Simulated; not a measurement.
# In2Se3: P on a Se site, part 2 of 4

Aim: put P on a Se site into a supercell of In2Se3 (P-1 host), relax it, and see where its spin, its levels and any extra charge sit.

DFT PBE, scalar-relativistic, plane waves, PAW.

### 3 Relaxing the defect cell


input.yaml: that of step 2 with these lines changed.

```diff
@@ -9,12 +9,12 @@
     - { symbol: In, position: [0.297662, 0.81037, 0.464238] }
-    - { symbol: In, position: [0.047662, 0.81037, 0.214238] }
-    - { symbol: In, position: [0.797662, 0.81037, 0.964238] }
+    - { symbol: In, position: [0.0510363273, 0.8128698922, 0.2099951473], spin: 0.5 }
+    - { symbol: In, position: [0.7910074605, 0.8095094162, 0.9663870857], spin: 0.5 }
     - { symbol: In, position: [0.547662, 0.81037, 0.714238] }
-    - { symbol: In, position: [0.297662, 0.81037, 0.964238] }
+    - { symbol: In, position: [0.2871781929, 0.8185224176, 0.9607166587], spin: 0.5 }
     - { symbol: In, position: [0.047662, 0.81037, 0.714238] }
     - { symbol: In, position: [0.952338, 0.18963, 0.285762] }
-    - { symbol: In, position: [0.702338, 0.18963, 0.035762] }
+    - { symbol: In, position: [0.7070346211, 0.1917400145, 0.0327931525], spin: 0.5 }
     - { symbol: In, position: [0.452338, 0.18963, 0.285762] }
-    - { symbol: In, position: [0.202338, 0.18963, 0.035762] }
-    - { symbol: In, position: [0.952338, 0.18963, 0.785762] }
+    - { symbol: In, position: [0.2043652716, 0.1920122456, 0.0338148292], spin: 0.5 }
+    - { symbol: In, position: [0.9557121373, 0.1906953403, 0.7841837728], spin: 0.5 }
     - { symbol: In, position: [0.702338, 0.18963, 0.535762] }
@@ -22,3 +22,3 @@
     - { symbol: In, position: [0.202338, 0.18963, 0.535762] }
-    - { symbol: Se, position: [0.0, 0.0, 0.0] }
+    - { symbol: P, position: [-0.0076907191, -0.0004474703, 0.0005093074], spin: 0.5 }
     - { symbol: Se, position: [0.5, 0.0, 0.0] }
@@ -46,2 +46,4 @@
     - { symbol: Se, position: [0.081477, 0.676346, 0.914758] }
+magnetization:
+  spin_polarized: true
 basis:
@@ -59,5 +61,10 @@
   stress: false
-  eigenvalues: true
+  eigenvalues: false
   bader: false
-  write_density: true
+  write_density: false
   volumetric_format: npy
+  populations: true
+relax:
+  adjacent_minimum: "off"
+  max_steps: 30
+  f_tol: 0.05
```

Command:

```
$ dft run input.yaml --threads 8 --pin off --max-ram 16384MiB --backend cpu --events-out ev --progress --plain --runs-dir out
```

What it wrote:

```text
settings of this run that can trade accuracy for cost: output.eigenvalues: false. Do not mix this run's numbers with those of runs without the same settings; the input reference describes each key
Warning: RAYON_NUM_THREADS=8 ignored (pool sized by the plan → 8); use --threads N
Engine: dft, aarch64-unknown-linux-gnu
Pseudopotentials: kind: paw
Pseudopotential: In, paw, valence charge 13, recommended cutoff 420 eV (normal), In.paw
Pseudopotential: P, paw, valence charge 5, recommended cutoff 420 eV (normal), P.paw
Pseudopotential: Se, paw, valence charge 16, recommended cutoff 420 eV (normal), Se.paw
Functional definition: PBE
  parameter kappa = 0.804
  parameter beta = 0.06672455060314922
  exchange = pbe_x(kappa = kappa, mu = beta*pi^2/3)
  correlation = pbe_c(beta = beta)
Crystal: 40 atoms, lattice volume = 1080.427 Å³
Basis set: ecut = 420 eV, 21121 PW (Γ), exchange–correlation on 108×144×192 points (8 copies of the dense FFT grid, shifted against one another)
Bands: 351, of which v1, the nominal top of the filled ones, is band 291 counted from 1 (290 counted from 0)
Symmetry: 1 space group operations
Space group: P1 (ITA 1), of the structure as read, at distance tolerance 1.0e-4 Å
Magnetic group: BNS 1.1 (UNI 1), of the structure as read, at distance tolerance 1.0e-4 Å
k-points: 2
Non-local potential: In, projectors of the file, l = 0: 2, l = 1: 2, l = 2: 2, l = 3: 2
Non-local potential: P, projectors of the file, l = 0: 2, l = 1: 2, l = 2: 2
Non-local potential: Se, projectors of the file, l = 0: 2, l = 1: 2, l = 2: 3, l = 3: 1
PAW form: soft (Blöchl's): semilocal exchange-correlation on the pseudo side does not see the compensation charge
PAW one-centre angular grid: In, 590 points (default); XC on 64 Gauss nodes
PAW one-centre angular grid: P, 110 points (default); XC on 64 Gauss nodes
PAW one-centre angular grid: Se, 590 points (default); XC on 64 Gauss nodes
Initial density: superposition of atomic densities (chi_scale 0.1, normalization cell, long waves kept (reshape's long-wave potential 0.34 eV rms))
Starting moments: Σ|m| = 3.5 μB on 7 of 40 sites
Initial wavefunctions: pseudopotential atomic-orbital guess
Functional: x = pbe(κ = 0.804, μ = 0.2195149727645171), c = pbe(β = 0.06672455060314922)
SCF iter   1: F=—  HF=-216130.033708 eV  |F-HF|=—  |Δ(HF+E_count)|=         —  Δρ=2.02e-2 (↑1.67e-2 ↓2.02e-2)  dr2=2.15e1  dr2_m=8.99e-1  M=0.352 μB ∫|m|=0.482 μB  β_m=0.30  ethr=3.10e-3  ⟨swp⟩=6.0  Hψ=5166  notcnv=0  defer=14
preconditioner: auto → Kerker (q_TF=auto, 2.460 Å⁻¹)  [metal: Δε(μ)=0.025 eV  Ē_g=13.751 eV  σ=0.050 eV  W_gap=0.28  n_scr=276 (ndim 8)  ℏωp=21.2 eV  f_vac=0.087  D(μ)=32.77/eV (n_scr^D=224)]
spin=Collinear: Kerker preconditioning applied to the charge; magnetization (m = ρ↑ − ρ↓) channel mixes plain (no charge-response kernel on spin).
SCF iter   2: F=—  HF=-216128.692361 eV  |F-HF|=—  |Δ(HF+E_count)|=    1.34e0  Δρ=1.49e-2 (↑1.27e-2 ↓1.49e-2)  dr2=1.34e1  dr2_m=4.42e-1  M=0.508 μB ∫|m|=0.571 μB  β_m=0.30  ethr=3.10e-3  ⟨swp⟩=2.0  Hψ=1624  notcnv=0  defer=160
preconditioner: auto → Resta (q_TF=auto, 2.460 Å⁻¹)  ε∞=3.4  [insulator: Δε(μ)=0.059 eV  Ē_g=13.758 eV  σ=0.050 eV  W_gap=0.57  n_scr=276 (ndim 8)  ℏωp=21.2 eV  f_vac=0.086  D(μ)=25.59/eV (n_scr^D=162)  ε∞_Penn≈3.4]
spin=Collinear: Resta preconditioning applied to the charge; magnetization (m = ρ↑ − ρ↓) channel mixes plain (no charge-response kernel on spin).
SCF iter   3: F=—  HF=-216126.545194 eV  |F-HF|=—  |Δ(HF+E_count)|=    2.15e0  Δρ=5.83e-3 (↑5.74e-3 ↓5.83e-3)  dr2=1.18e0  dr2_m=2.16e-1  M=0.704 μB ∫|m|=0.733 μB  β_m=0.30  ethr=2.31e-3  ⟨swp⟩=2.0  Hψ=1504  notcnv=0  defer=200
SCF iter   4: F=—  HF=-216126.400367 eV  |F-HF|=—  |Δ(HF+E_count)|=   1.45e-1  Δρ=3.81e-3 (↑3.81e-3 ↓3.80e-3)  dr2=4.93e-1  dr2_m=1.11e-1  M=0.870 μB ∫|m|=0.913 μB  β_m=0.30  ethr=2.04e-4  ⟨swp⟩=2.2  Hψ=1940  notcnv=0  defer=212
SCF iter   5: F=—  HF=-216126.373923 eV  |F-HF|=—  |Δ(HF+E_count)|=   2.64e-2  Δρ=2.90e-3 (↑2.90e-3 ↓2.61e-3)  dr2=1.04e-1  dr2_m=5.76e-2  M=0.980 μB ∫|m|=1.019 μB  β_m=0.30  ethr=8.49e-5  ⟨swp⟩=2.0  Hψ=1478  notcnv=0  defer=212
SCF iter   6: F=—  HF=-216126.400534 eV  |F-HF|=—  |Δ(HF+E_count)|=   2.66e-2  Δρ=1.96e-3 (↑1.96e-3 ↓1.73e-3)  dr2=3.25e-2  dr2_m=3.03e-2  M=1.015 μB ∫|m|=1.069 μB  β_m=0.30  ethr=1.80e-5  ⟨swp⟩=2.0  Hψ=1584  notcnv=0  defer=212
SCF iter   7: F=—  HF=-216126.415738 eV  |F-HF|=—  |Δ(HF+E_count)|=   1.52e-2  Δρ=1.33e-3 (↑1.30e-3 ↓1.33e-3)  dr2=5.11e-3  dr2_m=1.63e-2  M=1.067 μB ∫|m|=1.127 μB  β_m=0.30  ethr=5.60e-6  ⟨swp⟩=2.0  Hψ=2553  notcnv=0  defer=212
SCF iter   8: F=—  HF=-216126.422325 eV  |F-HF|=—  |Δ(HF+E_count)|=   6.59e-3  Δρ=9.87e-4 (↑9.42e-4 ↓9.87e-4)  dr2=2.05e-3  dr2_m=8.88e-3  M=1.091 μB ∫|m|=1.164 μB  β_m=0.30  ethr=8.80e-7  ⟨swp⟩=2.2  Hψ=1486  notcnv=0  defer=212
SCF iter   9: F=—  HF=-216126.427565 eV  |F-HF|=—  |Δ(HF+E_count)|=   5.24e-3  Δρ=7.07e-4 (↑6.86e-4 ↓7.07e-4)  dr2=3.80e-4  dr2_m=4.73e-3  M=1.093 μB ∫|m|=1.180 μB  β_m=0.30  ethr=3.52e-7  ⟨swp⟩=2.0  Hψ=1577  notcnv=0  defer=212
Mixer restart at iter 9: flushing history
spin-set hold released at iteration 9 (site moments contracting): the magnetisation degrees of freedom join the quasi-Newton model from the next iteration; the mixer history was flushed
SCF iter  10: F=—  HF=-216126.429607 eV  |F-HF|=—  |Δ(HF+E_count)|=   2.04e-3  Δρ=5.43e-4 (↑5.05e-4 ↓5.43e-4)  dr2=3.85e-4  dr2_m=2.67e-3  M=1.108 μB ∫|m|=1.205 μB  β_m=0.65  ethr=6.54e-8  ⟨swp⟩=3.0  Hψ=1604  notcnv=0  defer=212
SCF iter  11: F=—  HF=-216126.433264 eV  |F-HF|=—  |Δ(HF+E_count)|=   3.66e-3  Δρ=1.27e-4 (↑1.27e-4 ↓8.88e-5)  dr2=2.04e-3  dr2_m=4.69e-5  M=1.112 μB ∫|m|=1.249 μB  β_m=0.56  ethr=6.54e-8  ⟨swp⟩=3.0  Hψ=2648  notcnv=0  defer=212
SCF iter  12: F=—  HF=-216126.433247 eV  |F-HF|=—  |Δ(HF+E_count)|=   1.64e-5  Δρ=1.04e-4 (↑5.13e-5 ↓1.04e-4)  dr2=2.30e-4  dr2_m=5.31e-5  M=1.137 μB ∫|m|=1.276 μB  β_m=0.78  ethr=6.54e-8  ⟨swp⟩=2.0  Hψ=1513  notcnv=0  defer=212
SCF iter  13: F=—  HF=-216126.433365 eV  |F-HF|=—  |Δ(HF+E_count)|=   1.17e-4  Δρ=4.43e-5 (↑2.40e-5 ↓4.43e-5)  dr2=8.39e-5  dr2_m=7.92e-6  M=1.137 μB ∫|m|=1.283 μB  β_m=0.70  ethr=3.96e-8  ⟨swp⟩=2.0  Hψ=1558  notcnv=0  defer=212
SCF iter  14: F=-216126.433374 eV  HF=-216126.433374 eV  |F-HF|=7.06e-7  |Δ(HF+E_count)|=   8.96e-6  Δρ=8.49e-6 (↑6.50e-6 ↓8.49e-6)  dr2=1.73e-6  dr2_m=3.47e-7  M=1.137 μB ∫|m|=1.287 μB  ethr=1.08e-8  ⟨swp⟩=4.0  Hψ=3943  notcnv=0
SCF 1 converged in 14 iterations: F = -216126.433374 eV  dr2 = 1.73e-6
relax step   1: F+E_penalty+E_count = -216126.43337430 eV  Δ(F+E_penalty+E_count) = +0.000e0 eV  max|allowed force component| = 5.424e-1 eV/Å  Δτ_max = 0.0000 Å  (14 SCF iters, dr2 threshold 6.25e-5 eV, accepted)
[... from here on, the SCF cycles and remarks between the steps are left out, and one step in 2 is shown ...]
relax step   2: F+E_penalty+E_count = -216126.50828477 eV  Δ(F+E_penalty+E_count) = -7.491e-2 eV  max|allowed force component| = 3.778e-1 eV/Å  Δτ_max = 0.1696 Å  (10 SCF iters, dr2 threshold 1.84e-5 eV, accepted)
relax step   4: F+E_penalty+E_count = -216126.85800964 eV  Δ(F+E_penalty+E_count) = -1.224e-1 eV  max|allowed force component| = 4.298e-1 eV/Å  Δτ_max = 0.1942 Å  (8 SCF iters, dr2 threshold 3.64e-5 eV, accepted)
relax step   6: F+E_penalty+E_count = -216127.12329236 eV  Δ(F+E_penalty+E_count) = -1.107e-1 eV  max|allowed force component| = 2.109e-1 eV/Å  Δτ_max = 0.1295 Å  (7 SCF iters, dr2 threshold 6.70e-5 eV, accepted)
relax step   8: F+E_penalty+E_count = -216127.29806034 eV  Δ(F+E_penalty+E_count) = -5.673e-2 eV  max|allowed force component| = 1.939e-1 eV/Å  Δτ_max = 0.1976 Å  (8 SCF iters, dr2 threshold 2.57e-5 eV, accepted)
relax step  10: F+E_penalty+E_count = -216127.43960120 eV  Δ(F+E_penalty+E_count) = -8.912e-2 eV  max|allowed force component| = 8.460e-2 eV/Å  Δτ_max = 0.2000 Å  (7 SCF iters, dr2 threshold 2.24e-5 eV, accepted)
relax step  12: F+E_penalty+E_count = -216127.48276055 eV  Δ(F+E_penalty+E_count) = -4.316e-2 eV  max|allowed force component| = 7.897e-2 eV/Å  Δτ_max = 0.0962 Å  (9 SCF iters, accepted)
relax step  14: F+E_penalty+E_count = -216127.51993189 eV  Δ(F+E_penalty+E_count) = -1.218e-2 eV  max|allowed force component| = 9.970e-2 eV/Å  Δτ_max = 0.1500 Å  (9 SCF iters, dr2 threshold 5.05e-6 eV, accepted)
relax step  16: F+E_penalty+E_count = -216127.52423463 eV  Δ(F+E_penalty+E_count) = -7.693e-7 eV  max|allowed force component| = 4.608e-2 eV/Å  Δτ_max = 0.0000 Å  (4 SCF iters, accepted)
SCF converged after 4 iterations
Magnetization: 1.0000 μB (291.0000 up, 290.0000 down)
Absolute magnetization: 1.1231 μB (∫|ρ↑−ρ↓|, with the PAW one-centre terms)
Spin contamination: 0.0046 ħ² per cell (⟨S²⟩ above its minimum at these occupations)
Per-site moments (μB) at R_I (Å): [(0.00038810207101457094, 1.1091813021475179), (-0.0006375374432379, 1.085771174969248), (4.9339569694531515e-5, 1.081750204494076), (0.003498922955056865, 1.0812301581369808), (0.0013046351552033727, 1.090996770040283), (2.473746643120264e-5, 1.0822653564098368), (-0.0001439949030481158, 1.0776602293468682), (-9.986221488912089e-5, 1.1070772273369363), (-0.0004078098833852258, 1.0761177740355983), (-0.0008786080778381395, 1.0570331483009496), (0.0002752027998972409, 1.1096513031791202), (0.0009353073910949694, 1.1128639003173473), (-8.795682526325385e-5, 1.0724384246953995), (-0.00015774224822430493, 1.0812143776230059), (-0.0005247002806894693, 1.1083673732782195), (0.00010672006398802333, 1.1094337189754047), (0.26857729488285526, 1.0570331483009496), (0.02576392723543036, 1.1074697218162404), (0.004755242422472887, 1.118851545933359), (0.014687869797324206, 1.1131895108523673), (0.010237620560961511, 1.1153217597900722), (0.0062693138876585355, 1.1181860748995145), (0.004523308293083257, 1.10697912681946), (0.005654513621139488, 1.1163503661126297), (0.04043527779868871, 1.085657813056649), (0.014858298590148498, 1.0797587411828562), (0.005213527452636279, 1.0802240127639504), (0.0023903756459532103, 1.08838433457946), (0.001442674270125459, 1.0812143776230059), (0.0007100767574855033, 1.0761177740355983), (0.005561010704118437, 1.083354116549182), (0.032709198577339, 1.0724384246953995), (0.17242005239393382, 1.085771174969248), (0.0077431895939831805, 1.0860485949091554), (0.0013658904118085892, 1.0822653564098368), (0.0010209557401963524, 1.0852458022614913), (0.004329195276316366, 1.0892770406921923), (0.005455680890730692, 1.081750204494076), (0.0034391747508672305, 1.085820373695148), (0.001519076283107419, 1.0776602293468682)]
Free energy (F): -216127.524235 eV
Harris-Foulkes:  -216127.524235 eV  (|F-HF|=6.46e-9)
Internal energy: -216127.524153 eV  (E = F + TS)
E sigma→0 (E₀):  -216127.524194 eV
Entropy (-TS):   -0.000081 eV (-0.002 meV/atom)
Fermi energy:    7.233306 eV
--- Per-component energies (eV) ---
  E_band       = -9745.283047
  E_kinetic    = 6687.755480
  E_local      = -81300.118336  (includes V_loc(G=0)·N_el)
  E_nonlocal   = -7777.900447
  E_hartree    = 38202.898499
  E_xc         = -5892.849524
  E_vxc        = -3895.783739  (∫ρ·V_xc dr)
  E_paw        = -111034.474138  (= ΣΔE_a)
  E_vpaw       = 134.977243  (= ΣTr[D̂ρ^β])
  E_aug_tail   = -0.013296  (compensation charges beyond the density's cutoff)
  E_ewald      = -55012.822390
  E_smearing   = -0.000081  (= −TS)
  E_closure    = 0.000000  (closes the sum)
  Σ components = -216127.524235   (vs F -216127.524235, Δ=0.00e0)
--- Forces (eV/Å), atoms counted from 1 ---
  atom   1  In     0.01553482     0.01797574     0.00120478
  atom   2  In    -0.02241472     0.00800297    -0.02409645
  atom   3  In     0.00389054     0.00664339     0.01650026
  atom   4  In     0.02850685     0.02135924    -0.03027946
  atom   5  In     0.01120298     0.01635995    -0.00358245
  atom   6  In     0.01746350    -0.02983919     0.03293148
  atom   7  In     0.00278343    -0.00591216     0.00013329
  atom   8  In    -0.00899212    -0.00932008     0.01296301
  atom   9  In     0.01557169    -0.02824026    -0.00849552
  atom  10  In     0.00571371     0.00743900     0.04343040
  atom  11  In    -0.00641751     0.01559204     0.00819606
  atom  12  In    -0.00921573    -0.02327903     0.02845239
  atom  13  In     0.01097076    -0.00219794     0.01205707
  atom  14  In    -0.00022765     0.01406282    -0.00222411
  atom  15  In     0.01031886    -0.00662101     0.00137406
  atom  16  In     0.01991163    -0.00736765     0.00516467
  atom  17  P     -0.04381101    -0.04607717     0.00208014
  atom  18  Se    -0.01213175    -0.00459486    -0.01829766
  atom  19  Se     0.00535522     0.00922203     0.00149126
  atom  20  Se    -0.03307062     0.01318237    -0.01012106
  atom  21  Se    -0.03737392    -0.02834322     0.01227362
  atom  22  Se     0.01375655     0.02217634    -0.00774706
  atom  23  Se     0.00378529     0.02573974    -0.01865042
  atom  24  Se    -0.00757514     0.03360589     0.00001156
  atom  25  Se    -0.01006697     0.00099324    -0.01623392
  atom  26  Se     0.03126184    -0.00313203    -0.00616525
  atom  27  Se    -0.01342984    -0.01054346    -0.02226045
  atom  28  Se     0.00144932     0.00001667     0.02045731
  atom  29  Se     0.00809868    -0.00828891     0.01207826
  atom  30  Se    -0.01588289     0.00542596    -0.00845835
  atom  31  Se    -0.00357131     0.01705847    -0.00699948
  atom  32  Se     0.00931248    -0.00161121    -0.01150683
  atom  33  Se    -0.00859822    -0.02995762     0.01305719
  atom  34  Se     0.00724037     0.01329403    -0.00443162
  atom  35  Se    -0.03833656    -0.00584542    -0.00759250
  atom  36  Se     0.00572423    -0.01345265    -0.00050898
  atom  37  Se     0.01129071    -0.00305435    -0.01454042
  atom  38  Se     0.00276798     0.00426061    -0.00539908
  atom  39  Se     0.02587427     0.00003059     0.00111886
  atom  40  Se     0.00333169     0.01523772     0.00263410
  max |Σ_I F_I| component: 1.87e-5 eV/Å
--- Relaxed structure (16 steps of the walk, 15 accepted, 0 SCFs on fresh bases) ---
  F+E_penalty+E_count = -216127.52423463 eV   max|allowed force component| = 4.608e-2 eV/Å
  atoms:
    - { symbol: In, position: [0.8130241692787074, 0.8159447588681837, 0.4629573949877135] }
    - { symbol: In, position: [0.5301894238479864, 0.7950732921664944, 0.21660591649683078] }
    - { symbol: In, position: [0.33573185132368066, 0.7818864569519476, 0.47278388563242363] }
    - { symbol: In, position: [0.047020805778141744, 0.8262494501933186, 0.2121894279386368] }
    - { symbol: In, position: [0.8234045446084048, 0.826563790037268, 0.9565727079204742] }
    - { symbol: In, position: [0.5291725219190351, 0.7980613778409285, 0.7153414307839003] }
    - { symbol: In, position: [0.3376129473734896, 0.7750188269768281, 0.9750144885736431] }
    - { symbol: In, position: [0.03818305487805543, 0.8229044532182025, 0.7101219615391264] }
    - { symbol: In, position: [0.9156988184636705, 0.21975669422001867, 0.27538692677070403] }
    - { symbol: In, position: [0.716852315256864, 0.19193333280063948, 0.0316651765300312] }
    - { symbol: In, position: [0.4436595176597648, 0.18282306571430967, 0.287314498941751] }
    - { symbol: In, position: [0.2086905647202663, 0.17122568674509803, 0.040843294329028515] }
    - { symbol: In, position: [0.9071963990031523, 0.22959107424394926, 0.768867839194855] }
    - { symbol: In, position: [0.719397837675454, 0.21110313901693759, 0.5290829677598415] }
    - { symbol: In, position: [0.43612736720756456, 0.1829571482145708, 0.7858914865925372] }
    - { symbol: In, position: [0.21164388191415198, 0.17818912660349234, 0.5377800920750214] }
    - { symbol: P, position: [-0.04682593553666734, -0.005002247972825955, 0.025627974216579145] }
    - { symbol: Se, position: [0.4572584029500065, -0.012653327021692891, -0.008699645022371262] }
    - { symbol: Se, position: [-0.02962232231982078, 0.008680468120014684, 0.5135325416212677] }
    - { symbol: Se, position: [0.7742180807508957, 0.010467701357941717, 0.27034065299958043] }
    - { symbol: Se, position: [0.4679211414643987, -0.010656023053940136, 0.49199190555786615] }
    - { symbol: Se, position: [0.2822134396230722, -0.007975963535462056, 0.24261555971889837] }
    - { symbol: Se, position: [0.7796355220358538, 0.017988397758101085, 0.7583041246522527] }
    - { symbol: Se, position: [0.27988831561183114, -0.004742324614635814, 0.7389916999871602] }
    - { symbol: Se, position: [0.9300477402057677, 0.336425945836885, 0.07594945795613306] }
    - { symbol: Se, position: [0.4296600383999311, 0.3136968094111724, 0.08205490214937401] }
    - { symbol: Se, position: [0.9345430173169524, 0.3503954118247367, 0.5723883740684197] }
    - { symbol: Se, position: [0.6324373187057339, 0.34488063322862206, 0.33067293082552796] }
    - { symbol: Se, position: [0.42681117188257567, 0.3216012550381334, 0.5823617894503474] }
    - { symbol: Se, position: [0.1534211136846984, 0.32204673498563563, 0.33534118307017513] }
    - { symbol: Se, position: [0.6259475798897045, 0.34089831330550685, 0.8337030579197362] }
    - { symbol: Se, position: [0.14758587503167397, 0.31866233218890405, 0.8387236031716163] }
    - { symbol: Se, position: [0.8261690393175503, 0.6879191091929396, 0.16294680710986206] }
    - { symbol: Se, position: [0.3198720404494916, 0.6532489331390343, 0.17354248599544822] }
    - { symbol: Se, position: [0.8215178487041168, 0.6809746191598133, 0.6659998897742196] }
    - { symbol: Se, position: [0.6185342694067298, 0.6599368655556906, 0.4159311107146881] }
    - { symbol: Se, position: [0.31590932502882907, 0.6585066211459645, 0.6715170918618505] }
    - { symbol: Se, position: [0.09934081004360099, 0.677864705826532, 0.4112462261765295] }
    - { symbol: Se, position: [0.6269067643409787, 0.6676900838562904, 0.9144057235221925] }
    - { symbol: Se, position: [0.10164667370370445, 0.6747651275544556, 0.9104910100361299] }
--- Löwdin populations: 40 sites ---
  site symbol       q [e]    m [muB]
     0     In     12.6172     0.0008
     1     In     12.6020    -0.0032
     2     In     12.6041    -0.0005
     3     In     12.6445    -0.0100
     4     In     12.6496    -0.0102
     5     In     12.6004    -0.0004
     6     In     12.5998    -0.0015
     7     In     12.6113    -0.0008
     8     In     12.6057    -0.0024
     9     In     12.6451    -0.0105
    10     In     12.6167    -0.0002
    11     In     12.6251    -0.0031
    12     In     12.6034    -0.0027
    13     In     12.6025    -0.0009
    14     In     12.6173    -0.0021
    15     In     12.6130    -0.0004
    16      P      5.2057     0.4633
    17     Se     16.2397     0.0386
    18     Se     16.2461     0.0069
    19     Se     16.2441     0.0213
    20     Se     16.2554     0.0147
    21     Se     16.2421     0.0098
    22     Se     16.2546     0.0071
    23     Se     16.2463     0.0081
    24     Se     16.1941     0.0617
    25     Se     16.1936     0.0262
    26     Se     16.2009     0.0082
    27     Se     16.1998     0.0027
    28     Se     16.2011     0.0021
    29     Se     16.1988     0.0005
    30     Se     16.1960     0.0090
    31     Se     16.1910     0.0525
    32     Se     16.1496     0.2732
    33     Se     16.2110     0.0122
    34     Se     16.1945     0.0023
    35     Se     16.2046     0.0006
    36     Se     16.2050     0.0058
    37     Se     16.1847     0.0089
    38     Se     16.1934     0.0054
    39     Se     16.1940     0.0022
  spilling = 0.001887 (of n_electrons = 581.000000)
settings of this run that can trade accuracy for cost: output.eigenvalues: false. Do not mix this run's numbers with those of runs without the same settings; the input reference describes each key
```

Wall time 4.9 min (8 threads of Arm Neoverse V2, shared host); peak memory 5.7 GiB.

```
step  energy from step 1 (eV)  largest force component (eV/Å)
   1                    0.000                           0.542
   2                   -0.075                           0.378
   3                   -0.302                           0.274
   4                   -0.425                           0.430
   5                   -0.579                           0.333
   6                   -0.690                           0.211
   7                   -0.808                           0.254
   8                   -0.865                           0.194
   9                   -0.917                           0.196
  10                   -1.006                           0.085
  11                   -0.947                           0.787
  12                   -1.049                           0.079
  13                   -1.074                           0.076
  14                   -1.087                           0.100
  15                   -1.091                           0.046
  16                   -1.091                           0.046
```

(Continued in part 3 of 4.)
